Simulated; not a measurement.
# Sn: a two-dimensional strain map, part 3 of 3

This session takes Sn and sets out to strain the cell in the xy plane and along z independently.

DFT PBEsol, scalar-relativistic, plane waves, PAW. The steps go on from the part before.

### 21 p = 0.040, q = 0.080

input.yaml

```yaml
crystal:
  lattice:
    - [-3.0577460735, 3.0577460735, 1.727246148]
    - [3.0577460735, -3.0577460735, 1.727246148]
    - [3.0577460735, 3.0577460735, -1.727246148]
  atoms:
    - { symbol: Sn, position: [0.75, 0.25, 0.5] }
    - { symbol: Sn, position: [0.0, 0.0, 0.0] }
basis:
  ecutwfc: 420
kpoints:
  mp_grid: { grid: [16, 16, 16] }
hamiltonian:
  xc: pbesol
scf:
  occupations: { method: gaussian, width: 0.15 }
output:
  forces: true
  stress: true
  eigenvalues: true
  write_density: true
  write_potential: true
  elf: true
  volumetric_format: npy
```

Command:

```bash
dft run input.yaml --threads 1 --pin off --max-ram 2560MiB --backend cpu --events-out ev --progress --plain --runs-dir out
```

What it wrote, shortened:

```text
[...]
SCF converged after 7 iterations
Free energy (F): -11899.297591 eV
[...]
E sigma→0 (E₀):  -11899.291293 eV
Entropy (-TS):   -0.012595 eV (-6.298 meV/atom)
Fermi energy:    8.178938 eV
[...]
--- Forces (eV/Å), atoms counted from 1 ---
  atom   1  Sn    -0.00000000     0.00000000     0.00000000
  atom   2  Sn    -0.00000000     0.00000000     0.00000000
[...]
--- Stress (GPa, compression-positive) ---
       -6.199468       0.000000      -0.000000
        0.000000      -6.199468      -0.000000
       -0.000000       0.000000      -7.114062
  P = ⅓ Tr σ = -6.5043 GPa (-65.043 kbar)
--- Band table (eV; the first three rows and the last of 349) ---
  k-point 0: bands = ["-13.2230", "-13.1581", "-13.1367", "-13.1200", "-13.0578", "-13.0578", "-13.0483", "-13.0483", "-12.9779", "-12.9048", "-1.7936", "4.3287", "6.7312", "6.7312", "11.4729", "13.4484", "13.5315", "13.7495"]
[...]
```

Run time: 23 s. Hardware: 1 thread of Intel Xeon Platinum 8488C (Sapphire Rapids), shared host; peak memory 0.59 GiB.

Axes a, b and c in the maps are those of this run's conventional cell (a, b, c = 6.115, 6.115, 3.454 Å).

Density in a lattice plane of the grid's cell (edges 6.12 and 3.45 Å, at 0.000 of the third edge), which holds Sn.

Ten even steps from '0' (0.06 e/Å³) to '9' (16.55 e/Å³):
```
642000000001210000000024
210000000024642000000001
000000000036963000000000
000000000024642000000000
000000000001210000000000
000000000000000000000000
000000000000000000000000
000000000000000000000000
000000000000000000000000
210000000000000000000001
642000000000000000000024
973000000000000000000037
```
Columns run along the first of these edges and rows up along the second, over one cell in 24 and 12 even steps from the bottom left corner. Atoms in the plane (fractional): Sn at (0.50, 0.75), Sn at (0.00, 0.00).

ELF in the same plane.

Ten even steps from ' ' (0.00) to '@' (0.51):
```
    ::****%%@@@@##**++--::--++**##@@@@%%****::  
::--++**##@@@@%%****::      ::****%%@@@@##**++--
********%%@@@@%%**++..      ..++**%%@@@@%%******
****####%%##%%##****::      ::****##%%##%%####**
######**++++**##****++--::--++****##**++++**####
##****++==--==++******************++==--==++****
####**++==--::==++**************++==::--==++**##
********++--::--==++**######**++==--::--++******
**********++==--==++****##****++==--==++********
::--++****##**++++**##########**++++**##****++--
    ::****##%%########******########%%##****::  
    ..++**%%@@@@%%**************%%@@@@%%**++..  
```
Columns run along the first of these edges and rows up along the second, over one cell in 24 and 12 even steps from the bottom left corner. Atoms in the plane (fractional): Sn at (0.50, 0.75), Sn at (0.00, 0.00).

Both are smooth fields of the valence electrons: close to the nuclei they are not physical.

Maxima of ELF outside the ion cores: 0.52 on the Sn–Sn line, 1.6 Å from Sn.

### 22 Point p = 0.080, q = -0.040

input.yaml

```yaml
crystal:
  lattice:
    - [-3.1753516917, 3.1753516917, 1.5353299093]
    - [3.1753516917, -3.1753516917, 1.5353299093]
    - [3.1753516917, 3.1753516917, -1.5353299093]
  atoms:
    - { symbol: Sn, position: [0.75, 0.25, 0.5] }
    - { symbol: Sn, position: [0.0, 0.0, 0.0] }
basis:
  ecutwfc: 420
kpoints:
  mp_grid: { grid: [16, 16, 16] }
hamiltonian:
  xc: pbesol
scf:
  occupations: { method: gaussian, width: 0.15 }
output:
  forces: true
  stress: true
  eigenvalues: true
```

Command:

```bash
dft run input.yaml --threads 1 --pin off --max-ram 2560MiB --backend cpu --events-out ev --progress --plain --runs-dir out
```

What it wrote, shortened:

```text
Warning: RAYON_NUM_THREADS=1 ignored (pool sized by the plan → 1); use --threads N
[...]
[... 3 set-up lines as earlier in the session ...]
[...]
Crystal: 2 atoms, lattice volume = 61.922 Å³
Basis set: ecut = 420 eV, 1197 PW (Γ), exchange–correlation on 64×64×64 points (8 copies of the dense FFT grid, shifted against one another)
[...]
  atom   2  Sn     0.00000000     0.00000000     0.00000000
[...]
--- Stress (GPa, compression-positive) ---
       -6.489992       0.000000      -0.000000
        0.000000      -6.489992       0.000000
        0.000000       0.000000      -1.687077
  P = ⅓ Tr σ = -4.8890 GPa (-48.890 kbar)
--- Band table (eV; the first three rows and the last of 349) ---
  k-point 0: bands = ["-12.7509", "-12.7178", "-12.6845", "-12.6092", "-12.4861", "-12.4861", "-12.4834", "-12.4834", "-12.4795", "-12.4136", "-1.5647", "3.6365", "6.6955", "6.6955", "11.5162", "13.3054", "13.3054", "16.3199"]
[...]
```

Wall time 15 s (1 thread of Intel Xeon Platinum 8488C (Sapphire Rapids), shared host); peak memory 0.6 GiB.

### 23 Point p = 0.080, q = 0.040

input.yaml, as its differences from that of step 22:

```diff
@@ -2,5 +2,5 @@
   lattice:
-    - [-3.1753516917, 3.1753516917, 1.5353299093]
-    - [3.1753516917, -3.1753516917, 1.5353299093]
-    - [3.1753516917, 3.1753516917, -1.5353299093]
+    - [-3.1753516917, 3.1753516917, 1.6632740685]
+    - [3.1753516917, -3.1753516917, 1.6632740685]
+    - [3.1753516917, 3.1753516917, -1.6632740685]
   atoms:
```

Command:

```bash
dft run input.yaml --threads 1 --pin off --max-ram 2560MiB --backend cpu --events-out ev --progress --plain --runs-dir out
```

What it wrote, shortened:

```text
[...]
SCF converged after 7 iterations
Free energy (F): -11899.190291 eV
[...]
E sigma→0 (E₀):  -11899.183676 eV
Entropy (-TS):   -0.013229 eV (-6.615 meV/atom)
Fermi energy:    7.684715 eV
[...]
--- Forces (eV/Å), atoms counted from 1 ---
  atom   1  Sn     0.00000000     0.00000000     0.00000000
  atom   2  Sn     0.00000000    -0.00000000     0.00000000
[...]
--- Stress (GPa, compression-positive) ---
       -7.592965       0.000000      -0.000000
        0.000000      -7.592965       0.000000
       -0.000000       0.000000      -6.647433
  P = ⅓ Tr σ = -7.2778 GPa (-72.778 kbar)
--- Band table (eV; the first three rows and the last of 349) ---
  k-point 0: bands = ["-13.6574", "-13.6414", "-13.6091", "-13.5886", "-13.5086", "-13.5086", "-13.5040", "-13.5040", "-13.4707", "-13.4110", "-2.0405", "3.1638", "6.1323", "6.1323", "10.8331", "12.6228", "12.6228", "13.7226"]
[...]
```

Run time: 16 s. Hardware: 1 thread of Intel Xeon Platinum 8488C (Sapphire Rapids), shared host; peak memory 0.64 GiB.

### 24 p = -0.040, q = -0.040

input.yaml, as its differences from that of step 23:

```diff
@@ -2,5 +2,5 @@
   lattice:
-    - [-3.1753516917, 3.1753516917, 1.6632740685]
-    - [3.1753516917, -3.1753516917, 1.6632740685]
-    - [3.1753516917, 3.1753516917, -1.6632740685]
+    - [-2.8225348371, 2.8225348371, 1.5353299093]
+    - [2.8225348371, -2.8225348371, 1.5353299093]
+    - [2.8225348371, 2.8225348371, -1.5353299093]
   atoms:
```

Command:

```bash
dft run input.yaml --threads 1 --pin off --max-ram 2560MiB --backend cpu --events-out ev --progress --plain --runs-dir out
```

What it wrote, shortened:

```text
[...]
SCF converged after 7 iterations
Free energy (F): -11899.478671 eV
[...]
E sigma→0 (E₀):  -11899.474362 eV
Entropy (-TS):   -0.008618 eV (-4.309 meV/atom)
Fermi energy:    12.243561 eV
[...]
--- Forces (eV/Å), atoms counted from 1 ---
  atom   1  Sn    -0.00000000     0.00000000     0.00000000
  atom   2  Sn    -0.00000000     0.00000000     0.00000000
[...]
--- Stress (GPa, compression-positive) ---
        7.026922       0.000000       0.000000
        0.000000       7.026922      -0.000000
       -0.000000      -0.000000       5.890735
  P = ⅓ Tr σ = 6.6482 GPa (66.482 kbar)
--- Band table (eV; the first three rows and the last of 349) ---
  k-point 0: bands = ["-9.5366", "-9.4157", "-9.3750", "-9.3487", "-9.1363", "-9.1363", "-9.1224", "-9.1224", "-9.0087", "-8.8677", "0.2540", "8.8718", "9.9428", "9.9428", "15.0061", "18.9543", "18.9543", "19.8268"]
[...]
```

Wall time 13 s (1 thread of Intel Xeon Platinum 8488C (Sapphire Rapids), shared host); peak memory 0.55 GiB.

### 25 p = -0.040, q = 0.040

input.yaml, as its differences from that of step 24:

```diff
@@ -2,5 +2,5 @@
   lattice:
-    - [-2.8225348371, 2.8225348371, 1.5353299093]
-    - [2.8225348371, -2.8225348371, 1.5353299093]
-    - [2.8225348371, 2.8225348371, -1.5353299093]
+    - [-2.8225348371, 2.8225348371, 1.6632740685]
+    - [2.8225348371, -2.8225348371, 1.6632740685]
+    - [2.8225348371, 2.8225348371, -1.6632740685]
   atoms:
```

Command:

```bash
dft run input.yaml --threads 1 --pin off --max-ram 2560MiB --backend cpu --events-out ev --progress --plain --runs-dir out
```

What it wrote, shortened:

```text
Warning: RAYON_NUM_THREADS=1 ignored (pool sized by the plan → 1); use --threads N
[...]
[... 3 set-up lines as earlier in the session ...]
[...]
Crystal: 2 atoms, lattice volume = 53.003 Å³
Basis set: ecut = 420 eV, 1037 PW (Γ), exchange–correlation on 60×60×60 points (8 copies of the dense FFT grid, shifted against one another)
[...]
  atom   2  Sn    -0.00000000    -0.00000000     0.00000000
[...]
--- Stress (GPa, compression-positive) ---
        3.031768       0.000000       0.000000
        0.000000       3.031768       0.000000
        0.000000      -0.000000      -1.768064
  P = ⅓ Tr σ = 1.4318 GPa (14.318 kbar)
--- Band table (eV; the first three rows and the last of 349) ---
  k-point 0: bands = ["-10.7186", "-10.5694", "-10.5332", "-10.4732", "-10.3936", "-10.3936", "-10.3719", "-10.3719", "-10.2380", "-10.1126", "-0.4008", "8.1569", "9.1918", "9.1918", "14.1484", "16.8053", "16.8885", "17.7955"]
[...]
```

Run time: 15 s. Hardware: 1 thread of Intel Xeon Platinum 8488C (Sapphire Rapids), shared host; peak memory 0.56 GiB.

### 26 Point p = 0.040, q = -0.040

input.yaml, as its differences from that of step 25:

```diff
@@ -2,5 +2,5 @@
   lattice:
-    - [-2.8225348371, 2.8225348371, 1.6632740685]
-    - [2.8225348371, -2.8225348371, 1.6632740685]
-    - [2.8225348371, 2.8225348371, -1.6632740685]
+    - [-3.0577460735, 3.0577460735, 1.5353299093]
+    - [3.0577460735, -3.0577460735, 1.5353299093]
+    - [3.0577460735, 3.0577460735, -1.5353299093]
   atoms:
```

Command:

```bash
dft run input.yaml --threads 1 --pin off --max-ram 2560MiB --backend cpu --events-out ev --progress --plain --runs-dir out
```

What it wrote, shortened:

```text
[...]
SCF converged after 7 iterations
Free energy (F): -11899.492289 eV
[...]
E sigma→0 (E₀):  -11899.486062 eV
Entropy (-TS):   -0.012455 eV (-6.227 meV/atom)
Fermi energy:    9.715064 eV
[...]
--- Forces (eV/Å), atoms counted from 1 ---
  atom   1  Sn    -0.00000000    -0.00000000     0.00000000
  atom   2  Sn    -0.00000000     0.00000000     0.00000000
[...]
--- Stress (GPa, compression-positive) ---
       -4.333514      -0.000000      -0.000000
       -0.000000      -4.333514       0.000000
       -0.000000       0.000000       0.356018
  P = ⅓ Tr σ = -2.7703 GPa (-27.703 kbar)
--- Band table (eV; the first three rows and the last of 349) ---
  k-point 0: bands = ["-11.7479", "-11.7229", "-11.7054", "-11.6246", "-11.4774", "-11.4774", "-11.4728", "-11.4728", "-11.4413", "-11.3560", "-1.0110", "5.1537", "7.6395", "7.6395", "12.5296", "14.9814", "14.9814", "17.4245"]
[...]
```

Run time: 13 s. Hardware: 1 thread of Intel Xeon Platinum 8488C (Sapphire Rapids), shared host; peak memory 0.59 GiB.

### 27 p = 0.040, q = 0.040

input.yaml, as its differences from that of step 26:

```diff
@@ -2,5 +2,5 @@
   lattice:
-    - [-3.0577460735, 3.0577460735, 1.5353299093]
-    - [3.0577460735, -3.0577460735, 1.5353299093]
-    - [3.0577460735, 3.0577460735, -1.5353299093]
+    - [-3.0577460735, 3.0577460735, 1.6632740685]
+    - [3.0577460735, -3.0577460735, 1.6632740685]
+    - [3.0577460735, 3.0577460735, -1.6632740685]
   atoms:
```

Command:

```bash
dft run input.yaml --threads 1 --pin off --max-ram 2560MiB --backend cpu --events-out ev --progress --plain --runs-dir out
```

What it wrote, shortened:

```text
[...]
SCF converged after 7 iterations
Free energy (F): -11899.395952 eV
[...]
E sigma→0 (E₀):  -11899.390277 eV
Entropy (-TS):   -0.011350 eV (-5.675 meV/atom)
Fermi energy:    8.651827 eV
[...]
--- Forces (eV/Å), atoms counted from 1 ---
  atom   1  Sn    -0.00000000    -0.00000000     0.00000000
  atom   2  Sn     0.00000000     0.00000000     0.00000000
[...]
--- Stress (GPa, compression-positive) ---
       -5.695460      -0.000000       0.000000
       -0.000000      -5.695460       0.000000
        0.000000       0.000000      -5.867684
  P = ⅓ Tr σ = -5.7529 GPa (-57.529 kbar)
--- Band table (eV; the first three rows and the last of 349) ---
  k-point 0: bands = ["-12.7571", "-12.7062", "-12.6671", "-12.6655", "-12.5686", "-12.5686", "-12.5609", "-12.5609", "-12.5007", "-12.4238", "-1.5413", "4.6100", "7.0218", "7.0218", "11.7962", "14.1902", "14.1902", "14.6353"]
[...]
```

Run time: 14 s. Hardware: 1 thread of Intel Xeon Platinum 8488C (Sapphire Rapids), shared host; peak memory 0.6 GiB.

### 28 Results of the scan

Energy above the undisturbed cell in meV/atom; points alike by symmetry are filled in, and a dash was not computed:

```
 p \ q  -0.080  -0.040  0.000  0.040  0.080
-0.080   283.4   191.8  141.5  119.9  116.7
-0.040   103.8    42.1   20.7   23.3   40.9
 0.000    43.3     1.8    0.0   22.4   57.6
 0.040    57.5    35.3   47.9   83.5  132.7
 0.080   119.0   113.0  140.0  186.3  244.9
```

Pressure in GPa:

| p \ q | -0.080 | -0.040 | 0.000 | 0.040 | 0.080 |
| --- | --- | --- | --- | --- | --- |
| -0.080 | 21.3 | 15.8 | 11.7 | 8.8 | 6.4 |
| -0.040 | 10.8 | 6.6 | 3.6 | 1.4 | -0.2 |
| 0.000 | 4.1 | 0.8 | -1.5 | -3.1 | -4.2 |
| 0.040 | 0.0 | -2.8 | -4.6 | -5.8 | -6.5 |
| 0.080 | -2.6 | -4.9 | -6.4 | -7.3 | -7.8 |

### 29 Results

What follows sums up all 3 parts.

```
                         quantity                                        value
                    highest point  283.4 meV/atom at (p, q) = (-0.080, -0.080)
lowest point away from the origin              1.8 meV/atom at (0.000, -0.040)
```

In words: The undisturbed cell is the lowest computed point. At |p| = |q| = 0.080, points where p and q have the same sign cost 264.2 meV/atom on average, those of opposite sign 117.8: stretching in the plane is cheaper with a contraction along z.
